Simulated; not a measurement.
# YCo2 (Fd-3m): from the first guess to the electronic structure

Task: find the zero-pressure cell of YCo2 (Fd-3m) and describe its electrons.

Program: an electronic-structure code. Level of theory: DFT PBE, scalar-relativistic, plane waves, PAW. These are calculated values, not measurements.

Spin polarisation is switched off on purpose; where the compound carries moments, volume, stiffness and gap are then not the real material's.

**What was measured.**

“Room temperature soft ferromagnetism in the nanocrystalline form of YCo2 - a well-known bulk Pauli paramagnet”, 2008, arxiv:0804.1926 reports, for a bulk crystal of YCo2: lattice constant a 7.223 ± 0.002 Å.

How close the calculation comes is told below.

## Step 1: The system as given

Symmetry: Fd-3m, No. 227, cubic system. Conventional cell: a = 7.215 Å, b = 7.215 Å, c = 7.215 Å, α = 90.00°, β = 90.00°, γ = 90.00°. Y (site symmetry -43m) is surrounded by 12 Co at 2.99 Å and 4 Y at 3.12 Å. Co (site symmetry -3m) is surrounded by 6 Co at 2.55 Å.

Structure file:

```cif
data_structure
_symmetry_space_group_name_H-M 'P 1'
_symmetry_Int_Tables_number 1
_cell_length_a 5.1018
_cell_length_b 5.1018
_cell_length_c 5.1018
_cell_angle_alpha 60.000
_cell_angle_beta 60.000
_cell_angle_gamma 60.000
_cell_volume 93.90
loop_
_atom_site_label
_atom_site_type_symbol
_atom_site_fract_x
_atom_site_fract_y
_atom_site_fract_z
_atom_site_occupancy
Y1 Y 0.00000 0.00000 0.00000 1
Y2 Y 0.25000 0.25000 0.25000 1
Co1 Co 0.62500 0.62500 0.62500 1
Co2 Co 0.12500 0.62500 0.62500 1
Co3 Co 0.62500 0.62500 0.12500 1
Co4 Co 0.62500 0.12500 0.62500 1
```

## Step 2: The first run

input.yaml reads:

```yaml
crystal:
  lattice:
    - [0.0, 3.6075, 3.6075]
    - [3.6075, 0.0, 3.6075]
    - [3.6075, 3.6075, 0.0]
  atoms:
    - { symbol: "Y", position: [0.0, 0.0, 0.0] }
    - { symbol: "Y", position: [0.25, 0.25, 0.25] }
    - { symbol: Co, position: [0.625, 0.625, 0.625] }
    - { symbol: Co, position: [0.125, 0.625, 0.625] }
    - { symbol: Co, position: [0.625, 0.625, 0.125] }
    - { symbol: Co, position: [0.625, 0.125, 0.625] }
basis:
  ecutwfc: 420
  ecutrho_ratio: 4
kpoints:
  mp_grid: { grid: [10, 10, 10] }
hamiltonian:
  xc: pbe
scf:
  occupations: { method: gaussian, width: 0.05 }
output:
  forces: true
  stress: true
  eigenvalues: true
```

On the command line:

```bash
$ dft run input.yaml --threads 1 --pin off --max-ram 2560MiB --backend cpu --events-out ev --progress --plain --runs-dir out
```

Log:

```text
Warning: RAYON_NUM_THREADS=1 ignored (pool sized by the plan → 1); use --threads N
Engine: dft, aarch64-unknown-linux-gnu
Pseudopotentials: kind: paw
Pseudopotential: Y, paw, valence charge 11, recommended cutoff 420 eV (normal), Y.paw
Pseudopotential: Co, paw, valence charge 17, recommended cutoff 420 eV (normal), Co.paw
Functional definition: PBE
  parameter kappa = 0.804
  parameter beta = 0.06672455060314922
  exchange = pbe_x(kappa = kappa, mu = beta*pi^2/3)
  correlation = pbe_c(beta = beta)
Crystal: 6 atoms, lattice volume = 93.896 Å³
Basis set: ecut = 420 eV, 1837 PW (Γ), exchange–correlation on 72×72×72 points (8 copies of the dense FFT grid, shifted against one another)
Bands: 54, of which v1, the nominal top of the filled ones, is band 45 counted from 1 (44 counted from 0)
Symmetry: 48 space group operations
Space group: Fd-3m (ITA 227), of the structure as read, at distance tolerance 4.5e-5 Å
k-points: 47 of 1000
Non-local potential: Y, projectors of the file, l = 0: 3, l = 1: 2, l = 2: 2, l = 3: 1
Non-local potential: Co, projectors of the file, l = 0: 3, l = 1: 2, l = 2: 3, l = 3: 1
PAW form: soft (Blöchl's): semilocal exchange-correlation on the pseudo side does not see the compensation charge
PAW one-centre angular grid: Y, 590 points (default); XC on 64 Gauss nodes
PAW one-centre angular grid: Co, 590 points (default); XC on 64 Gauss nodes
Initial density: superposition of atomic densities (neutral atoms: chi_scale 0, normalization atom), corrected by the library's trained network
Initial wavefunctions: pseudopotential atomic-orbital guess
Functional: x = pbe(κ = 0.804, μ = 0.2195149727645171), c = pbe(β = 0.06672455060314922)
SCF iter   1: F=—  HF=-28202.832900 eV  |F-HF|=—  |Δ(HF+E_count)|=         —  Δρ=4.25e-3  dr2=7.51e-3  ethr=1.77e-3  ⟨swp⟩=6.0  Hψ=8596  notcnv=0  defer=18
preconditioner: auto → Kerker (q_TF=auto, 2.709 Å⁻¹)  [metal: Δε(μ)=0.003 eV  Ē_g=7.810 eV  σ=0.050 eV  W_gap=0.03  n_scr=26 (ndim 8)  ℏωp=28.2 eV  f_vac=0.000  D(μ)=6.14/eV (n_scr^D=58)]
SCF iter   2: F=—  HF=-28202.834038 eV  |F-HF|=—  |Δ(HF+E_count)|=   1.14e-3  Δρ=2.00e-3  dr2=1.51e-3  ethr=8.34e-6  ⟨swp⟩=2.5  Hψ=4310  notcnv=0  defer=19
SCF iter   3: F=—  HF=-28202.833988 eV  |F-HF|=—  |Δ(HF+E_count)|=   5.02e-5  Δρ=2.07e-4  dr2=1.50e-5  ethr=1.67e-6  ⟨swp⟩=1.1  Hψ=2487  notcnv=0  defer=19
SCF iter   4: F=—  HF=-28202.833989 eV  |F-HF|=—  |Δ(HF+E_count)|=   1.31e-6  Δρ=7.64e-5  dr2=3.65e-6  ethr=1.67e-8  ⟨swp⟩=2.0  Hψ=3676  notcnv=0  defer=19
SCF iter   5: F=—  HF=-28202.833989 eV  |F-HF|=—  |Δ(HF+E_count)|=   2.22e-7  Δρ=1.67e-5  dr2=1.13e-7  ethr=4.05e-9  ⟨swp⟩=2.3  Hψ=3819  notcnv=0  defer=19
SCF iter   6: F=-28202.833989 eV  HF=-28202.833989 eV  |F-HF|=1.66e-8  |Δ(HF+E_count)|=   3.15e-8  Δρ=1.12e-5  dr2=5.85e-8  ethr=1.11e-10  ⟨swp⟩=7.5  Hψ=9557  notcnv=0
SCF 1 converged in 6 iterations: F = -28202.833989 eV  dr2 = 5.85e-8
SCF converged after 6 iterations
Free energy (F): -28202.833989 eV
Harris-Foulkes:  -28202.833989 eV  (|F-HF|=1.66e-8)
Internal energy: -28202.826396 eV  (E = F + TS)
E sigma→0 (E₀):  -28202.830192 eV
Entropy (-TS):   -0.007593 eV (-1.266 meV/atom)
Fermi energy:    15.071956 eV
--- Per-component energies (eV) ---
  E_band       = -1285.406340
  E_kinetic    = 2435.970684
  E_local      = -15173.217560  (includes V_loc(G=0)·N_el)
  E_nonlocal   = 1915.766500
  E_hartree    = 6412.507175
  E_xc         = -984.816006
  E_vxc        = -1221.635606  (∫ρ·V_xc dr)
  E_paw        = -11713.587317  (= ΣΔE_a)
  E_vpaw       = -2067.333516  (= ΣTr[D̂ρ^β])
  E_aug_tail   = 0.000267  (compensation charges beyond the density's cutoff)
  E_ewald      = -11095.450138
  E_smearing   = -0.007593  (= −TS)
  E_closure    = -0.000000  (closes the sum)
  Σ components = -28202.833989   (vs F -28202.833989, Δ=0.00e0)
--- Forces (eV/Å), atoms counted from 1 ---
  atom   1  Y     -0.00000000     0.00000000     0.00000000
  atom   2  Y      0.00000000     0.00000000    -0.00000000
  atom   3  Co     0.00000000    -0.00000000    -0.00000000
  atom   4  Co     0.00000000    -0.00000000     0.00000000
  atom   5  Co     0.00000000    -0.00000000     0.00000000
  atom   6  Co     0.00000000    -0.00000000    -0.00000000
  max |Σ_I F_I| component: 1.62e-17 eV/Å
--- Stress (GPa, compression-positive) ---
       -5.350987       0.000000      -0.000000
        0.000000      -5.350987       0.000000
       -0.000000       0.000000      -5.350987
  P = ⅓ Tr σ = -5.3510 GPa (-53.510 kbar)
--- Band table (eV; the first three rows and the last of 47) ---
  k-point 0: bands = ["-79.3601", "-79.3333", "-79.3333", "-79.3333", "-42.9059", "-42.7409", "-42.7409", "-42.7409", "-42.5822", "-42.5822", "-42.5559", "-42.5559", "-42.5559", "-42.5092", "-42.5092", "-42.5092", "-26.8513", "-26.6266", "-7.1183", "-7.1183", "-7.1183", "-6.6064", "-6.6064", "-6.6064", "8.2395", "11.8122", "12.0730", "12.0730", "12.0730", "13.1603", "13.1603", "13.1859", "13.1859", "13.1859", "14.3941", "14.3941", "14.6446", "14.6446", "14.6446", "14.8113", "14.8113", "14.8189", "14.8189", "14.8189", "15.3072", "15.3072", "15.3072", "15.7910", "15.7910", "15.7910", "16.0954", "17.2748", "17.2748", "17.2748"]
  k-point 1: bands = ["-79.3596", "-79.3338", "-79.3333", "-79.3333", "-42.9026", "-42.7427", "-42.7402", "-42.7402", "-42.5815", "-42.5815", "-42.5575", "-42.5557", "-42.5557", "-42.5108", "-42.5108", "-42.5092", "-26.8472", "-26.6308", "-7.1247", "-7.1247", "-7.1185", "-6.6086", "-6.5995", "-6.5995", "8.3507", "11.8387", "12.0743", "12.0743", "12.0968", "13.1153", "13.1708", "13.1708", "13.1865", "13.1865", "14.2999", "14.2999", "14.5439", "14.6540", "14.6540", "14.7659", "14.7659", "14.8142", "14.8945", "14.8945", "15.1736", "15.2843", "15.2843", "15.7402", "15.7910", "15.9558", "15.9558", "17.2353", "17.2353", "17.6785"]
  k-point 2: bands = ["-79.3581", "-79.3352", "-79.3333", "-79.3333", "-42.8934", "-42.7480", "-42.7384", "-42.7384", "-42.5794", "-42.5794", "-42.5617", "-42.5553", "-42.5553", "-42.5152", "-42.5152", "-42.5092", "-26.8355", "-26.6425", "-7.1407", "-7.1407", "-7.1214", "-6.6119", "-6.5822", "-6.5822", "8.6717", "11.8530", "12.0833", "12.0833", "12.1952", "12.9256", "13.1772", "13.1772", "13.2350", "13.2350", "14.1629", "14.1629", "14.2467", "14.4083", "14.4083", "14.6543", "14.7739", "14.7739", "14.8019", "14.9607", "14.9607", "15.5227", "15.5352", "15.5352", "15.7910", "16.2089", "16.2089", "17.1388", "17.1388", "18.2594"]
  k-point 46: bands = ["-79.3466", "-79.3466", "-79.3333", "-79.3333", "-42.8172", "-42.8172", "-42.7264", "-42.7264", "-42.5765", "-42.5765", "-42.5593", "-42.5593", "-42.5405", "-42.5405", "-42.5252", "-42.5252", "-26.7391", "-26.7391", "-7.2529", "-7.2529", "-6.8688", "-6.8688", "-6.4729", "-6.4729", "10.9102", "10.9102", "12.3263", "12.3263", "12.8534", "12.8534", "13.0219", "13.0219", "13.2466", "13.2466", "13.4732", "13.4732", "13.8213", "13.8213", "13.9471", "13.9471", "14.2977", "14.2977", "14.5549", "14.5549", "15.0409", "15.0409", "15.6477", "15.6477", "17.0266", "17.0266", "17.2727", "17.2727", "18.4131", "18.4131"]
```

Run time: 13 s. Hardware: 1 thread of Arm Neoverse V1, shared host; peak memory 0.47 GiB.

This gives: volume 15.649 Å³/atom, pressure -5.35 GPa, no gap.

## Step 3: Next volume: 15.091 Å³/atom

input.yaml: that of step 2 with these lines changed.

```diff
@@ -2,5 +2,5 @@
   lattice:
-    - [0.0, 3.6075, 3.6075]
-    - [3.6075, 0.0, 3.6075]
-    - [3.6075, 3.6075, 0.0]
+    - [0.0, 3.5640824734, 3.5640824734]
+    - [3.5640824734, 0.0, 3.5640824734]
+    - [3.5640824734, 3.5640824734, 0.0]
   atoms:
```

On the command line:

```bash
$ dft run input.yaml --threads 1 --pin off --max-ram 2560MiB --backend cpu --events-out ev --progress --plain --runs-dir out
```

Log:

```text
Warning: RAYON_NUM_THREADS=1 ignored (pool sized by the plan → 1); use --threads N
[... 9 set-up lines as earlier in the session ...]
Crystal: 6 atoms, lattice volume = 90.547 Å³
Basis set: ecut = 420 eV, 1807 PW (Γ), exchange–correlation on 72×72×72 points (8 copies of the dense FFT grid, shifted against one another)
Bands: 54, of which v1, the nominal top of the filled ones, is band 45 counted from 1 (44 counted from 0)
[... 2 set-up lines as earlier in the session ...]
k-points: 47 of 1000
[... 8 set-up lines as earlier in the session ...]
SCF iter   1: F=—  HF=-28202.900579 eV  |F-HF|=—  |Δ(HF+E_count)|=         —  Δρ=4.03e-3  dr2=5.54e-3  ethr=1.77e-3  ⟨swp⟩=6.0  Hψ=8587  notcnv=0  defer=17
preconditioner: auto → Kerker (q_TF=auto, 2.726 Å⁻¹)  [metal: Δε(μ)=0.011 eV  Ē_g=7.909 eV  σ=0.050 eV  W_gap=0.12  n_scr=26 (ndim 8)  ℏωp=28.7 eV  f_vac=0.000  D(μ)=5.73/eV (n_scr^D=58)]
SCF iter   2: F=—  HF=-28202.901870 eV  |F-HF|=—  |Δ(HF+E_count)|=   1.29e-3  Δρ=1.90e-3  dr2=1.03e-3  ethr=6.16e-6  ⟨swp⟩=3.0  Hψ=4965  notcnv=0  defer=17
SCF iter   3: F=—  HF=-28202.901842 eV  |F-HF|=—  |Δ(HF+E_count)|=   2.80e-5  Δρ=2.17e-4  dr2=1.91e-5  ethr=1.15e-6  ⟨swp⟩=1.5  Hψ=2537  notcnv=0  defer=17
SCF iter   4: F=—  HF=-28202.901858 eV  |F-HF|=—  |Δ(HF+E_count)|=   1.61e-5  Δρ=7.74e-5  dr2=5.27e-6  ethr=2.13e-8  ⟨swp⟩=2.0  Hψ=3310  notcnv=0  defer=17
SCF iter   5: F=—  HF=-28202.901858 eV  |F-HF|=—  |Δ(HF+E_count)|=   1.25e-7  Δρ=9.48e-6  dr2=1.10e-7  ethr=5.86e-9  ⟨swp⟩=2.4  Hψ=3271  notcnv=0  defer=17
SCF iter   6: F=-28202.901858 eV  HF=-28202.901858 eV  |F-HF|=4.43e-8  |Δ(HF+E_count)|=   3.82e-8  Δρ=1.15e-5  dr2=6.88e-8  ethr=1.11e-10  ⟨swp⟩=7.3  Hψ=9241  notcnv=0
SCF 1 converged in 6 iterations: F = -28202.901858 eV  dr2 = 6.88e-8
SCF converged after 6 iterations
Free energy (F): -28202.901858 eV
Harris-Foulkes:  -28202.901858 eV  (|F-HF|=4.43e-8)
Internal energy: -28202.894748 eV  (E = F + TS)
E sigma→0 (E₀):  -28202.898303 eV
Entropy (-TS):   -0.007110 eV (-1.185 meV/atom)
Fermi energy:    15.729124 eV
--- Per-component energies (eV) ---
  E_band       = -1228.745578
  E_kinetic    = 2442.250332
  E_local      = -14963.803708  (includes V_loc(G=0)·N_el)
  E_nonlocal   = 1914.989205
  E_hartree    = 6335.307212
  E_xc         = -987.140072
  E_vxc        = -1224.804083  (∫ρ·V_xc dr)
  E_paw        = -11713.883457  (= ΣΔE_a)
  E_vpaw       = -2068.027045  (= ΣTr[D̂ρ^β])
  E_aug_tail   = 0.000259  (compensation charges beyond the density's cutoff)
  E_ewald      = -11230.614519
  E_smearing   = -0.007110  (= −TS)
  E_closure    = -0.000000  (closes the sum)
  Σ components = -28202.901858   (vs F -28202.901858, Δ=0.00e0)
--- Forces (eV/Å), atoms counted from 1 ---
  atom   1  Y     -0.00000000     0.00000000     0.00000000
  atom   2  Y     -0.00000000     0.00000000     0.00000000
  atom   3  Co     0.00000000    -0.00000000    -0.00000000
  atom   4  Co     0.00000000    -0.00000000     0.00000000
  atom   5  Co     0.00000000    -0.00000000    -0.00000000
  atom   6  Co     0.00000000     0.00000000    -0.00000000
  max |Σ_I F_I| component: 1.85e-17 eV/Å
--- Stress (GPa, compression-positive) ---
       -0.997141       0.000000      -0.000000
       -0.000000      -0.997141      -0.000000
       -0.000000      -0.000000      -0.997141
  P = ⅓ Tr σ = -0.9971 GPa (-9.971 kbar)
--- Band table (eV; the first three rows and the last of 47) ---
  k-point 0: bands = ["-78.7355", "-78.7040", "-78.7040", "-78.7040", "-42.3010", "-42.1158", "-42.1158", "-42.1158", "-41.9592", "-41.9592", "-41.9261", "-41.9261", "-41.9261", "-41.8758", "-41.8758", "-41.8758", "-26.1104", "-25.8524", "-6.4139", "-6.4139", "-6.4139", "-5.8482", "-5.8482", "-5.8482", "8.7686", "12.3216", "12.5887", "12.5887", "12.5887", "13.7140", "13.7140", "13.7740", "13.7740", "13.7740", "14.9764", "14.9764", "15.2813", "15.2813", "15.2813", "15.4546", "15.4546", "15.4620", "15.4620", "15.4620", "15.9795", "15.9795", "15.9795", "16.4928", "16.4928", "16.4928", "16.7685", "18.0191", "18.0191", "18.0191"]
  k-point 1: bands = ["-78.7349", "-78.7046", "-78.7040", "-78.7040", "-42.2972", "-42.1176", "-42.1149", "-42.1149", "-41.9583", "-41.9583", "-41.9282", "-41.9261", "-41.9261", "-41.8776", "-41.8776", "-41.8758", "-26.1056", "-25.8571", "-6.4210", "-6.4210", "-6.4143", "-5.8507", "-5.8405", "-5.8405", "8.8839", "12.3510", "12.5909", "12.5909", "12.6167", "13.6996", "13.7288", "13.7288", "13.7657", "13.7657", "14.8964", "14.8964", "15.1796", "15.2926", "15.2926", "15.4055", "15.4055", "15.4569", "15.5353", "15.5353", "15.8410", "15.9508", "15.9508", "16.4069", "16.4927", "16.6599", "16.6599", "17.9774", "17.9774", "18.4315"]
  k-point 2: bands = ["-78.7332", "-78.7062", "-78.7040", "-78.7040", "-42.2867", "-42.1229", "-42.1125", "-42.1125", "-41.9559", "-41.9559", "-41.9337", "-41.9259", "-41.9259", "-41.8826", "-41.8826", "-41.8758", "-26.0922", "-25.8706", "-6.4388", "-6.4388", "-6.4180", "-5.8539", "-5.8211", "-5.8211", "9.2157", "12.3757", "12.6031", "12.6031", "12.7262", "13.5003", "13.7437", "13.7437", "13.7985", "13.7985", "14.7693", "14.7693", "14.8779", "15.0379", "15.0379", "15.3006", "15.4153", "15.4153", "15.4437", "15.6093", "15.6093", "16.1811", "16.1991", "16.1991", "16.4927", "16.9144", "16.9144", "17.8781", "17.8781", "19.0364"]
  k-point 46: bands = ["-78.7197", "-78.7197", "-78.7040", "-78.7040", "-42.2001", "-42.2001", "-42.0968", "-42.0968", "-41.9526", "-41.9526", "-41.9328", "-41.9328", "-41.9111", "-41.9111", "-41.8939", "-41.8939", "-25.9816", "-25.9816", "-6.5649", "-6.5649", "-6.1381", "-6.1381", "-5.6976", "-5.6976", "11.4692", "11.4692", "12.9191", "12.9191", "13.4114", "13.4114", "13.5761", "13.5761", "13.8217", "13.8217", "14.0469", "14.0469", "14.4161", "14.4161", "14.5470", "14.5470", "14.9227", "14.9227", "15.1904", "15.1904", "15.6986", "15.6986", "16.3550", "16.3550", "17.7421", "17.7421", "18.0278", "18.0278", "19.1784", "19.1784"]
```

Run time: 13 s. Hardware: 1 thread of Arm Neoverse V1, shared host; peak memory 0.46 GiB.

In short: volume 15.091 Å³/atom, pressure -1.00 GPa, a metal on this mesh.

[end of part 1 of 2]
